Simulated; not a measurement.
# InSe: two normal modes frozen in, part 2 of 2

Aim: map the energy of InSe (C2/m, No. 12; 4 atoms in the cell) over two coordinates, and find its wells, ridges and stiffness.

DFT PBE, scalar-relativistic, plane waves, PAW. The steps go on from the part before.

## Step 8: The run at (−0.162 Å, −0.121 Å)

input.yaml

```yaml
crystal:
  lattice:
    - [5.7418854575, -2.0623790766, -0.1306417848]
    - [5.7418854575, 2.0623790766, -0.1306417848]
    - [-1.6623467844, 0.0, 5.4603689881]
  atoms:
    - { symbol: In, position: [0.8973344625, 0.8668763649, 0.0235225039] }
    - { symbol: In, position: [0.1026655375, 0.1331236351, 0.9764774961] }
    - { symbol: Se, position: [0.6857531672, 0.6270830607, 0.700151905] }
    - { symbol: Se, position: [0.3142468328, 0.3729169393, 0.299848095] }
basis:
  ecutwfc: 420
kpoints:
  mp_grid: { grid: [8, 8, 6] }
hamiltonian:
  xc: pbe
  pseudopotentials: { kind: paw, paw: { folder: soft_1 } }
scf:
  occupations: { method: gaussian, width: 0.05 }
output:
  forces: true
  stress: true
  eigenvalues: true
```

Command:

```sh
dft run input.yaml --threads 2 --pin off --max-ram 4096MiB --backend cpu --events-out ev --progress --plain --runs-dir out
```

Standard output (excerpt; [...] marks lines left out):

```text
Warning: RAYON_NUM_THREADS=2 ignored (pool sized by the plan → 2); use --threads N
[...]
Pseudopotentials: kind: paw
Pseudopotential: In, paw, valence charge 13, recommended cutoff 420 eV (normal), <dir>
Pseudopotential: Se, paw, valence charge 16, recommended cutoff 420 eV (normal), <dir>
Functional definition: PBE
[...]
Crystal: 4 atoms, lattice volume = 128.427 Å³
Basis set: ecut = 420 eV, 2513 PW (Γ), exchange–correlation on 90×90×80 points (8 copies of the dense FFT grid, shifted against one another)
Bands: 35, of which v1, the nominal top of the filled ones, is band 29 counted from 1 (28 counted from 0)
Symmetry: 2 space group operations
Space group: P-1 (ITA 2), of the structure as read, at distance tolerance 5.0e-5 Å
k-points: 196 of 384
[...]
SCF iter   1: F=—  HF=-22136.835405 eV  |F-HF|=—  |Δ(HF+E_count)|=         —  Δρ=3.85e-2  dr2=3.62e0  ethr=3.10e-3  ⟨swp⟩=6.6  Hψ=29141  notcnv=0
[...]
SCF iter   8: F=-22135.776387 eV  HF=-22135.776387 eV  |F-HF|=1.78e-7  |Δ(HF+E_count)|=   7.83e-6  Δρ=7.65e-6  dr2=9.92e-8  ethr=1.72e-10  ⟨swp⟩=6.8  Hψ=36480  notcnv=0
[...]
SCF converged after 8 iterations
Free energy (F): -22135.776387 eV
[...]
E sigma→0 (E₀):  -22135.776387 eV
Fermi energy:    6.362784 eV
[...]
--- Forces (eV/Å), atoms counted from 1 ---
  atom   1  In     0.18965638     0.60695586     0.03900493
  atom   2  In    -0.18965638    -0.60695586    -0.03900493
  atom   3  Se     0.24557050     0.81626487    -0.22107419
  atom   4  Se    -0.24557050    -0.81626487     0.22107419
[...]
--- Stress (GPa, compression-positive) ---
        1.042743       1.548325      -0.707322
        1.548326       1.244384      -3.060654
       -0.707322      -3.060655       0.867404
  P = ⅓ Tr σ = 1.0515 GPa (10.515 kbar)
--- Band table (eV; the first three rows and the last of 196) ---
[...]
```

Wall time 45 s (2 threads of Arm Neoverse N1, shared host); peak memory 0.83 GiB.

Energy on the map's scale: 192 meV.

## Step 9: Grid point (0.108 Å, −0.121 Å)

input.yaml

```yaml
crystal:
  lattice:
    - [5.7418854575, -2.0623790766, -0.1306417848]
    - [5.7418854575, 2.0623790766, -0.1306417848]
    - [-1.6623467844, 0.0, 5.4603689881]
  atoms:
    - { symbol: In, position: [0.906993699, 0.8765356014, 0.0731573398] }
    - { symbol: In, position: [0.093006301, 0.1234643986, 0.9268426602] }
    - { symbol: Se, position: [0.7022717497, 0.6436016433, 0.691909117] }
    - { symbol: Se, position: [0.2977282503, 0.3563983567, 0.308090883] }
basis:
  ecutwfc: 420
kpoints:
  mp_grid: { grid: [8, 8, 6] }
hamiltonian:
  xc: pbe
  pseudopotentials: { kind: paw, paw: { folder: soft_1 } }
scf:
  occupations: { method: gaussian, width: 0.05 }
output:
  forces: true
  stress: true
  eigenvalues: true
```

Command:

```sh
dft run input.yaml --threads 2 --pin off --max-ram 4096MiB --backend cpu --events-out ev --progress --plain --runs-dir out
```

Standard output (excerpt; [...] marks lines left out):

```text
[...]
SCF converged after 9 iterations
Free energy (F): -22135.783976 eV
[...]
E sigma→0 (E₀):  -22135.783976 eV
Fermi energy:    6.350491 eV
[...]
--- Forces (eV/Å), atoms counted from 1 ---
  atom   1  In     0.17678856     0.72265502    -0.38053229
  atom   2  In    -0.17678856    -0.72265502     0.38053229
  atom   3  Se     0.06427379     0.93744125    -0.18072372
  atom   4  Se    -0.06427379    -0.93744125     0.18072372
[...]
--- Stress (GPa, compression-positive) ---
       -0.369022       2.092271      -0.385682
        2.092271       0.579696      -3.022774
       -0.385682      -3.022773       0.545993
  P = ⅓ Tr σ = 0.2522 GPa (2.522 kbar)
--- Band table (eV; the first three rows and the last of 196) ---
[...]
```

Wall time 48 s (2 threads of Arm Neoverse N1, shared host); peak memory 0.83 GiB.

That is 185 meV from the zero.

## Step 10: The run at (0.000 Å, −0.121 Å)

input.yaml

```yaml
crystal:
  lattice:
    - [5.7418854575, -2.0623790766, -0.1306417848]
    - [5.7418854575, 2.0623790766, -0.1306417848]
    - [-1.6623467844, 0.0, 5.4603689881]
  atoms:
    - { symbol: In, position: [0.9031300044, 0.8726719068, 0.0533034054] }
    - { symbol: In, position: [0.0968699956, 0.1273280932, 0.9466965946] }
    - { symbol: Se, position: [0.6956643167, 0.6369942103, 0.6952062322] }
    - { symbol: Se, position: [0.3043356833, 0.3630057897, 0.3047937678] }
basis:
  ecutwfc: 420
kpoints:
  mp_grid: { grid: [8, 8, 6] }
hamiltonian:
  xc: pbe
  pseudopotentials: { kind: paw, paw: { folder: soft_1 } }
scf:
  occupations: { method: gaussian, width: 0.05 }
output:
  forces: true
  stress: true
  eigenvalues: true
```

Command:

```sh
dft run input.yaml --threads 2 --pin off --max-ram 4096MiB --backend cpu --events-out ev --progress --plain --runs-dir out
```

Standard output (excerpt; [...] marks lines left out):

```text
Warning: RAYON_NUM_THREADS=2 ignored (pool sized by the plan → 2); use --threads N
[...]
Pseudopotentials: kind: paw
Pseudopotential: In, paw, valence charge 13, recommended cutoff 420 eV (normal), <dir>
Pseudopotential: Se, paw, valence charge 16, recommended cutoff 420 eV (normal), <dir>
Functional definition: PBE
[...]
Crystal: 4 atoms, lattice volume = 128.427 Å³
Basis set: ecut = 420 eV, 2513 PW (Γ), exchange–correlation on 90×90×80 points (8 copies of the dense FFT grid, shifted against one another)
Bands: 35, of which v1, the nominal top of the filled ones, is band 29 counted from 1 (28 counted from 0)
Symmetry: 2 space group operations
Space group: P-1 (ITA 2), of the structure as read, at distance tolerance 5.0e-5 Å
k-points: 196 of 384
[...]
SCF iter   1: F=—  HF=-22136.858632 eV  |F-HF|=—  |Δ(HF+E_count)|=         —  Δρ=3.84e-2  dr2=3.59e0  ethr=3.10e-3  ⟨swp⟩=6.6  Hψ=28995  notcnv=0
[...]
SCF iter   9: F=-22135.817476 eV  HF=-22135.817476 eV  |F-HF|=1.53e-8  |Δ(HF+E_count)|=   2.42e-7  Δρ=2.12e-6  dr2=5.84e-9  ethr=1.72e-10  ⟨swp⟩=8.6  Hψ=30224  notcnv=0
[...]
SCF converged after 9 iterations
Free energy (F): -22135.817476 eV
[...]
E sigma→0 (E₀):  -22135.817476 eV
Fermi energy:    6.372804 eV
[...]
--- Forces (eV/Å), atoms counted from 1 ---
  atom   1  In     0.16911800     0.68959739    -0.20872589
  atom   2  In    -0.16911800    -0.68959739     0.20872589
  atom   3  Se     0.15039622     0.90579826    -0.21905101
  atom   4  Se    -0.15039622    -0.90579826     0.21905101
[...]
--- Stress (GPa, compression-positive) ---
        0.328615       1.907750      -0.575255
        1.907749       0.909162      -3.123353
       -0.575255      -3.123352       0.841133
  P = ⅓ Tr σ = 0.6930 GPa (6.930 kbar)
--- Band table (eV; the first three rows and the last of 196) ---
[...]
```

Run time: 46 s. Hardware: 2 threads of Arm Neoverse N1, shared host; peak memory 0.82 GiB.

That is 151 meV from the zero.

## Step 11: The run at (−0.108 Å, −0.121 Å)

input.yaml

```yaml
crystal:
  lattice:
    - [5.7418854575, -2.0623790766, -0.1306417848]
    - [5.7418854575, 2.0623790766, -0.1306417848]
    - [-1.6623467844, 0.0, 5.4603689881]
  atoms:
    - { symbol: In, position: [0.8992663098, 0.8688082122, 0.033449471] }
    - { symbol: In, position: [0.1007336902, 0.1311917878, 0.966550529] }
    - { symbol: Se, position: [0.6890568837, 0.6303867773, 0.6985033474] }
    - { symbol: Se, position: [0.3109431163, 0.3696132227, 0.3014966526] }
basis:
  ecutwfc: 420
kpoints:
  mp_grid: { grid: [8, 8, 6] }
hamiltonian:
  xc: pbe
  pseudopotentials: { kind: paw, paw: { folder: soft_1 } }
scf:
  occupations: { method: gaussian, width: 0.05 }
output:
  forces: true
  stress: true
  eigenvalues: true
```

Command:

```sh
dft run input.yaml --threads 2 --pin off --max-ram 4096MiB --backend cpu --events-out ev --progress --plain --runs-dir out
```

Standard output (excerpt; [...] marks lines left out):

```text
[...]
SCF converged after 9 iterations
Free energy (F): -22135.801519 eV
[...]
E sigma→0 (E₀):  -22135.801519 eV
Fermi energy:    6.372737 eV
[...]
--- Forces (eV/Å), atoms counted from 1 ---
  atom   1  In     0.17627631     0.63827298    -0.04199001
  atom   2  In    -0.17627631    -0.63827298     0.04199001
  atom   3  Se     0.21558653     0.85103784    -0.22852924
  atom   4  Se    -0.21558653    -0.85103784     0.22852924
[...]
--- Stress (GPa, compression-positive) ---
        0.863072       1.675801      -0.676545
        1.675801       1.153903      -3.108102
       -0.676545      -3.108102       0.916536
  P = ⅓ Tr σ = 0.9778 GPa (9.778 kbar)
--- Band table (eV; the first three rows and the last of 196) ---
[...]
```

Run time: 46 s. Hardware: 2 threads of Arm Neoverse N1, shared host; peak memory 0.83 GiB.

On the map this point reads 167 meV.

## Step 12: All points together

28 points were computed, 21 more follow by symmetry. Energies in meV, from the relaxed high-symmetry cell:

| amplitude of mode 10 (159 cm⁻¹), largest displacement (Å) ↓, amplitude of mode 4 (62 cm⁻¹), largest displacement (Å) → | −0.162 | −0.108 | −0.054 | 0.000 | 0.054 | 0.108 | 0.162 |
| --- | --- | --- | --- | --- | --- | --- | --- |
| 0.121 | 192 | 167 | 153 | 151 | 161 | 185 | 222 |
| 0.081 | 117 | 88 | 71 | 67 | 75 | 97 | 133 |
| 0.040 | 72 | 41 | 23 | 17 | 24 | 45 | 81 |
| 0.000 | 57 | 26 | 7 | 0 | 7 | 28 | 63 |
| −0.040 | 72 | 41 | 23 | 17 | 24 | 45 | 81 |
| −0.081 | 117 | 88 | 71 | 67 | 75 | 97 | 133 |
| −0.121 | 192 | 167 | 153 | 151 | 161 | 185 | 222 |

The band gap on the k-mesh (eV) at each point:

```tsv
amplitude of mode 10 (159 cm⁻¹), largest displacement (Å) ↓, amplitude of mode 4 (62 cm⁻¹), largest displacement (Å) →	−0.162	−0.108	−0.054	0.000	0.054	0.108	0.162
0.121	1.09	1.10	1.08	1.05	0.99	0.92	0.84
0.081	1.09	1.10	1.09	1.06	1.01	0.95	0.87
0.040	1.09	1.11	1.10	1.07	1.03	0.97	0.90
0.000	1.09	1.11	1.10	1.07	1.03	0.98	0.90
−0.040	1.09	1.11	1.10	1.07	1.03	0.97	0.90
−0.081	1.09	1.10	1.09	1.06	1.01	0.95	0.87
−0.121	1.09	1.10	1.08	1.05	0.99	0.92	0.84
```

## Step 13: What came out

This closing draws on all 2 parts.

| quantity | value |
| --- | --- |
| lowest point | (0.000 Å, 0.000 Å), 0 meV |
| highest computed point | (0.162 Å, −0.121 Å), 222 meV above the lowest |
| modes | 12 from 0 to 213 cm⁻¹ |
| band gap on the k-mesh (eV) | 0.84 at (0.162 Å, −0.121 Å) to 1.11 at (−0.108 Å, 0.000 Å); 1.07 at the lowest point |
| time for all points | 20 min on 2 threads, shared host |

No mode of this cell is imaginary beyond 10 cm⁻¹; other wave vectors were not probed. The lowest computed point is at (0.000 Å, 0.000 Å), which is the relaxed high-symmetry cell itself. The grid shows no well of another kind. The highest computed point, (0.162 Å, −0.121 Å), lies 222 meV above the lowest. Round the minimum the two coordinates are nearly uncoupled. A rigid map gives upper bounds: relaxing the other coordinates can only lower a point.

The gaps are Kohn-Sham values of a semilocal functional, not quasiparticle or optical gaps. Such gaps usually fall short of the measured ones. Spin-orbit coupling is left out, though the cell holds In; it can move the gap. The cell is layered and no dispersion term is used, so the spacing and stiffness across the layers are uncertain.
